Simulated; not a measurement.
**GaGe3: single points about a listed cell**

Aim: see how energy, forces, stress and gap of GaGe3 answer to random distortions, further strains and shifts, swapped elements, distortions that keep the symmetry, other functionals. Nothing is relaxed unless a step says so.

Method: DFT PBEsol, scalar-relativistic, plane waves, PAW.

### Step 1. The structure to begin with

Symmetry: Pm-3m, No. 221, cubic system. The conventional cell has a = 4.278 Å, b = 4.278 Å, c = 4.278 Å, α = 90.00°, β = 90.00°, γ = 90.00°. Around Ga (site symmetry m-3m) lie 12 Ge at 3.03 Å. Around Ge (site symmetry 4/mmm) lie 8 Ge at 3.03 Å and 4 Ga at 3.03 Å.

Structure file:

```
CELL_PARAMETERS angstrom
4.27847 0.00000 0.00000
0.00000 4.27847 0.00000
0.00000 0.00000 4.27847
ATOMIC_POSITIONS crystal
Ga 0.00000 0.00000 0.00000
Ge 0.00000 0.50000 0.50000
Ge 0.50000 0.00000 0.50000
Ge 0.50000 0.50000 0.00000
```

The structure comes from the Materials Project (structure only).

### Step 2. A distortion of lower symmetry

Against the listed cell: strain xx, yy, zz, yz, xz, xy = +0.0, +0.0, +0.0, +4.0, +4.0, -4.0 %; atoms moved by 0.10 Å root mean square, at most 0.11 Å.

File input.yaml:

```yaml
crystal:
  lattice:
    - [4.2792361239, -0.17113864, 0.17113864]
    - [-0.17113864, 4.2792361239, 0.17113864]
    - [0.17113864, 0.17113864, 4.2792361239]
  atoms:
    - { symbol: Ga, position: [-0.0107539687, -0.0107539687, 0.0107539687] }
    - { symbol: Ge, position: [0.02314977, 0.4938020993, 0.5061979007] }
    - { symbol: Ge, position: [0.4938020993, 0.02314977, 0.5061979007] }
    - { symbol: Ge, position: [0.4938020993, 0.4938020993, -0.02314977] }
basis:
  ecutwfc: 420
kpoints:
  mp_grid: { grid: [9, 9, 9] }
hamiltonian:
  xc: pbesol
scf:
  occupations: { method: gaussian, width: 0.1 }
output:
  forces: true
  stress: true
  eigenvalues: true
```

Started as:

```console
dft run input.yaml --threads 1 --pin off --max-ram 1331MiB --backend cpu --events-out ev --progress --plain --runs-dir out
```

The log of the run, cut to the lines that bear on the results:

```text
Warning: RAYON_NUM_THREADS=1 ignored (pool sized by the plan → 1); use --threads N
[...]
Pseudopotentials: kind: paw
Pseudopotential: Ga, paw, valence charge 13, recommended cutoff 420 eV (normal), Ga.paw
Pseudopotential: Ge, paw, valence charge 14, recommended cutoff 420 eV (normal), Ge.paw
Functional definition: PBEsol
[...]
Crystal: 4 atoms, lattice volume = 77.975 Å³
Basis set: ecut = 420 eV, 1519 PW (Γ), exchange–correlation on 60×60×60 points (8 copies of the dense FFT grid, shifted against one another)
Bands: 33, of which v1, the nominal top of the filled ones, is band 28 counted from 1 (27 counted from 0)
Symmetry: 6 space group operations
Space group: R3m (ITA 160), of the structure as read, at distance tolerance 4.3e-5 Å
k-points: 85 of 729 (time reversal used)
[...]
SCF iter   1: F=—  HF=-16502.790013 eV  |F-HF|=—  |Δ(HF+E_count)|=         —  Δρ=1.67e-3  dr2=1.83e-3  ethr=1.77e-3  ⟨swp⟩=5.6  Hψ=10229  notcnv=0
[...]
SCF iter   7: F=-16502.787379 eV  HF=-16502.787379 eV  |F-HF|=3.38e-8  |Δ(HF+E_count)|=   7.44e-8  Δρ=8.88e-6  dr2=2.67e-8  ethr=1.82e-10  ⟨swp⟩=6.8  Hψ=11073  notcnv=0
[...]
SCF converged after 7 iterations
Free energy (F): -16502.787379 eV
[...]
E sigma→0 (E₀):  -16502.783955 eV
Entropy (-TS):   -0.006847 eV (-1.712 meV/atom)
Fermi energy:    10.125106 eV
[...]
--- Forces (eV/Å), atoms counted from 1 ---
  atom   1  Ga    -0.09554203    -0.09554203     0.09554203
  atom   2  Ge     0.07116928     0.01218487    -0.01218487
  atom   3  Ge     0.01218487     0.07116928    -0.01218487
  atom   4  Ge     0.01218487     0.01218487    -0.07116928
[...]
--- Stress (GPa, compression-positive) ---
       -2.987462       0.763450      -0.763450
        0.763450      -2.987462      -0.763450
       -0.763450      -0.763450      -2.987462
  P = ⅓ Tr σ = -2.9875 GPa (-29.875 kbar)
--- Band table (eV; the first three rows and the last of 85) ---
[...]
```

Wall time 32 s (1 thread of an x86-64 CPU, shared host); peak memory 0.45 GiB.

### Step 3. Variant: mp_grid.grid [3, 3, 3]

Edit input.yaml of step 2 so:

```diff
@@ -13,3 +13,3 @@
 kpoints:
-  mp_grid: { grid: [9, 9, 9] }
+  mp_grid: { grid: [3, 3, 3] }
 hamiltonian:
@@ -20,3 +20,3 @@
   forces: true
+  eigenvalues: true
   stress: true
-  eigenvalues: true
```

Started as:

```console
dft run input.yaml --threads 1 --pin off --max-ram 1331MiB --backend cpu --events-out ev --progress --plain --runs-dir out
```

The log of the run, cut to the lines that bear on the results:

```text
Warning: RAYON_NUM_THREADS=1 ignored (pool sized by the plan → 1); use --threads N
[...]
Pseudopotentials: kind: paw
Pseudopotential: Ga, paw, valence charge 13, recommended cutoff 420 eV (normal), Ga.paw
Pseudopotential: Ge, paw, valence charge 14, recommended cutoff 420 eV (normal), Ge.paw
Functional definition: PBEsol
[...]
Crystal: 4 atoms, lattice volume = 77.975 Å³
Basis set: ecut = 420 eV, 1519 PW (Γ), exchange–correlation on 60×60×60 points (8 copies of the dense FFT grid, shifted against one another)
Bands: 33, of which v1, the nominal top of the filled ones, is band 28 counted from 1 (27 counted from 0)
Symmetry: 6 space group operations
Space group: R3m (ITA 160), of the structure as read, at distance tolerance 4.3e-5 Å
k-points: 6 of 27 (time reversal used)
[...]
SCF iter   1: F=—  HF=-16502.817041 eV  |F-HF|=—  |Δ(HF+E_count)|=         —  Δρ=2.68e-3  dr2=7.02e-3  ethr=1.77e-3  ⟨swp⟩=5.7  Hψ=723  notcnv=0
[...]
SCF iter   6: F=-16502.812191 eV  HF=-16502.812191 eV  |F-HF|=4.28e-8  |Δ(HF+E_count)|=   2.92e-7  Δρ=9.15e-6  dr2=5.98e-8  ethr=1.82e-10  ⟨swp⟩=3.8  Hψ=765  notcnv=0
[...]
SCF converged after 6 iterations
Free energy (F): -16502.812191 eV
[...]
E sigma→0 (E₀):  -16502.797722 eV
Entropy (-TS):   -0.028938 eV (-7.234 meV/atom)
Fermi energy:    9.906824 eV
[...]
--- Forces (eV/Å), atoms counted from 1 ---
  atom   1  Ga    -0.13218030    -0.13218030     0.13218030
  atom   2  Ge     0.15006925    -0.00894305     0.00894305
  atom   3  Ge    -0.00894305     0.15006925     0.00894305
  atom   4  Ge    -0.00894305    -0.00894305    -0.15006925
[...]
--- Stress (GPa, compression-positive) ---
       -4.021232      -4.909849       4.909849
       -4.909849      -4.021232       4.909849
        4.909849       4.909849      -4.021232
  P = ⅓ Tr σ = -4.0212 GPa (-40.212 kbar)
--- Band table (eV; the first three rows and the last of 6) ---
[...]
```

It took 3.6 s on 1 thread of an x86-64 CPU, shared host; peak memory 0.32 GiB.

| run | ending | energy change | pressure (GPa) | gap (eV) | force (eV/Å) | cycles | time |
| --- | --- | --- | --- | --- | --- | --- | --- |
| step 2 | converged | 0 | -3.0 | 0.00 | 0.17 | 7 | 32 s |
| variant | converged | -6.2 meV/atom | -4.0 | 0.00 | 0.23 | 6 | 3.6 s |

Changing the k-point mesh moves the energy by -6.2 meV/atom, and the pressure goes from -3.0 to -4.0 GPa and the largest force goes from 0.17 to 0.23 eV/Å. Sampling errors of the energy have no fixed sign. Cost: 6 SCF cycles against 7, 3.6 s against 32 s. The variant is not converged in its settings.

### Step 4. Random moves and strain, cell strained

The change: strain xx, yy, zz, yz, xz, xy = -3.7, -3.2, -0.4, -1.5, +0.5, -0.7 %; atoms moved by 0.03 Å root mean square, at most 0.04 Å.

File input.yaml:

```yaml
crystal:
  lattice:
    - [4.1208473126, -0.0305482472, 0.0218201766]
    - [-0.0305482472, 4.1412555954, -0.0626367422]
    - [0.0218201766, -0.0626367422, 4.2594268263]
  atoms:
    - { symbol: Ga, position: [0.0031436501, -0.0039617003, 0.0016290886] }
    - { symbol: Ge, position: [-0.0013205668, 0.5010798263, 0.5049129758] }
    - { symbol: Ge, position: [0.5037700428, 0.0057543989, 0.5007970146] }
    - { symbol: Ge, position: [0.4944045366, 0.4971274751, -0.007339079] }
basis:
  ecutwfc: 420
kpoints:
  mp_grid: { grid: [10, 10, 10] }
hamiltonian:
  xc: pbesol
scf:
  occupations: { method: gaussian, width: 0.1 }
output:
  forces: true
  stress: true
  eigenvalues: true
```

Started as:

```console
dft run input.yaml --threads 1 --pin off --max-ram 1331MiB --backend cpu --events-out ev --progress --plain --runs-dir out
```

The log of the run, cut to the lines that bear on the results:

```text
Warning: RAYON_NUM_THREADS=1 ignored (pool sized by the plan → 1); use --threads N
[...]
Pseudopotentials: kind: paw
Pseudopotential: Ga, paw, valence charge 13, recommended cutoff 420 eV (normal), Ga.paw
Pseudopotential: Ge, paw, valence charge 14, recommended cutoff 420 eV (normal), Ge.paw
Functional definition: PBEsol
[...]
Crystal: 4 atoms, lattice volume = 72.667 Å³
Basis set: ecut = 420 eV, 1399 PW (Γ), exchange–correlation on 60×60×60 points (8 copies of the dense FFT grid, shifted against one another)
Bands: 33, of which v1, the nominal top of the filled ones, is band 28 counted from 1 (27 counted from 0)
Symmetry: 1 space group operations
Space group: P1 (ITA 1), of the structure as read, at distance tolerance 4.2e-5 Å
k-points: 504 of 1000 (time reversal used)
[...]
SCF iter   1: F=—  HF=-16502.863468 eV  |F-HF|=—  |Δ(HF+E_count)|=         —  Δρ=2.02e-3  dr2=1.45e-3  ethr=1.77e-3  ⟨swp⟩=6.0  Hψ=61845  notcnv=0
[...]
SCF iter   7: F=-16502.861175 eV  HF=-16502.861175 eV  |F-HF|=2.44e-8  |Δ(HF+E_count)|=   1.56e-7  Δρ=4.98e-6  dr2=2.72e-8  ethr=1.82e-10  ⟨swp⟩=6.5  Hψ=61449  notcnv=0
[...]
SCF converged after 7 iterations
Free energy (F): -16502.861175 eV
[...]
E sigma→0 (E₀):  -16502.857559 eV
Entropy (-TS):   -0.007233 eV (-1.808 meV/atom)
Fermi energy:    11.242773 eV
[...]
--- Forces (eV/Å), atoms counted from 1 ---
  atom   1  Ga    -0.03869960     0.00192228     0.04766691
  atom   2  Ge     0.00096012     0.01655949    -0.05133296
  atom   3  Ge     0.02750757    -0.02393554    -0.05303518
  atom   4  Ge     0.01023255     0.00545358     0.05670142
[...]
--- Stress (GPa, compression-positive) ---
        1.145677       0.269225       0.033466
        0.269225       1.315651       0.350194
        0.033466       0.350194       0.295708
  P = ⅓ Tr σ = 0.9190 GPa (9.190 kbar)
--- Band table (eV; the first three rows and the last of 504) ---
[...]
```

It took 2.8 min on 1 thread of an x86-64 CPU, shared host; peak memory 1.1 GiB.

### Step 5. A change within the space group

Against the listed cell: strain xx, yy, zz, yz, xz, xy = +1.1, +1.1, +1.1, +0.0, +0.0, +0.0 %.

File input.yaml:

```yaml
crystal:
  lattice:
    - [4.3271121584, 0.0, 0.0]
    - [0.0, 4.3271121584, 0.0]
    - [0.0, 0.0, 4.3271121584]
  atoms:
    - { symbol: Ga, position: [0.0, 0.0, 0.0] }
    - { symbol: Ge, position: [0.0, 0.5, 0.5] }
    - { symbol: Ge, position: [0.5, 0.0, 0.5] }
    - { symbol: Ge, position: [0.5, 0.5, 0.0] }
basis:
  ecutwfc: 420
kpoints:
  mp_grid: { grid: [10, 10, 10] }
hamiltonian:
  xc: pbesol
scf:
  occupations: { method: gaussian, width: 0.1 }
output:
  forces: true
  stress: true
  eigenvalues: true
```

Started as:

```console
dft run input.yaml --threads 1 --pin off --max-ram 1331MiB --backend cpu --events-out ev --progress --plain --runs-dir out
```

The log of the run, cut to the lines that bear on the results:

```text
Warning: RAYON_NUM_THREADS=1 ignored (pool sized by the plan → 1); use --threads N
[...]
Pseudopotentials: kind: paw
Pseudopotential: Ga, paw, valence charge 13, recommended cutoff 420 eV (normal), Ga.paw
Pseudopotential: Ge, paw, valence charge 14, recommended cutoff 420 eV (normal), Ge.paw
Functional definition: PBEsol
[...]
Crystal: 4 atoms, lattice volume = 81.020 Å³
Basis set: ecut = 420 eV, 1575 PW (Γ), exchange–correlation on 60×60×60 points (8 copies of the dense FFT grid, shifted against one another)
Bands: 33, of which v1, the nominal top of the filled ones, is band 28 counted from 1 (27 counted from 0)
Symmetry: 48 space group operations
Space group: Pm-3m (ITA 221), of the structure as read, at distance tolerance 4.3e-5 Å
k-points: 56 of 1000
[...]
SCF iter   1: F=—  HF=-16502.732054 eV  |F-HF|=—  |Δ(HF+E_count)|=         —  Δρ=1.41e-3  dr2=1.10e-3  ethr=1.77e-3  ⟨swp⟩=6.0  Hψ=6668  notcnv=0
[...]
SCF iter   7: F=-16502.729854 eV  HF=-16502.729854 eV  |F-HF|=4.64e-8  |Δ(HF+E_count)|=   2.46e-7  Δρ=9.50e-6  dr2=3.11e-8  ethr=1.82e-10  ⟨swp⟩=6.4  Hψ=7559  notcnv=0
[...]
SCF converged after 7 iterations
Free energy (F): -16502.729854 eV
[...]
E sigma→0 (E₀):  -16502.725490 eV
Entropy (-TS):   -0.008729 eV (-2.182 meV/atom)
Fermi energy:    9.648567 eV
[...]
--- Forces (eV/Å), atoms counted from 1 ---
  atom   1  Ga    -0.00000000    -0.00000000     0.00000000
  atom   2  Ge     0.00000000    -0.00000000     0.00000000
  atom   3  Ge     0.00000000    -0.00000000     0.00000000
  atom   4  Ge     0.00000000     0.00000000     0.00000000
[...]
--- Stress (GPa, compression-positive) ---
       -5.559403       0.000000       0.000000
        0.000000      -5.559403       0.000000
        0.000000       0.000000      -5.559403
  P = ⅓ Tr σ = -5.5594 GPa (-55.594 kbar)
--- Band table (eV; the first three rows and the last of 56) ---
[...]
```

Wall time 15 s (1 thread of an x86-64 CPU, shared host); peak memory 0.43 GiB.

(Continued in part 2 of 2.)
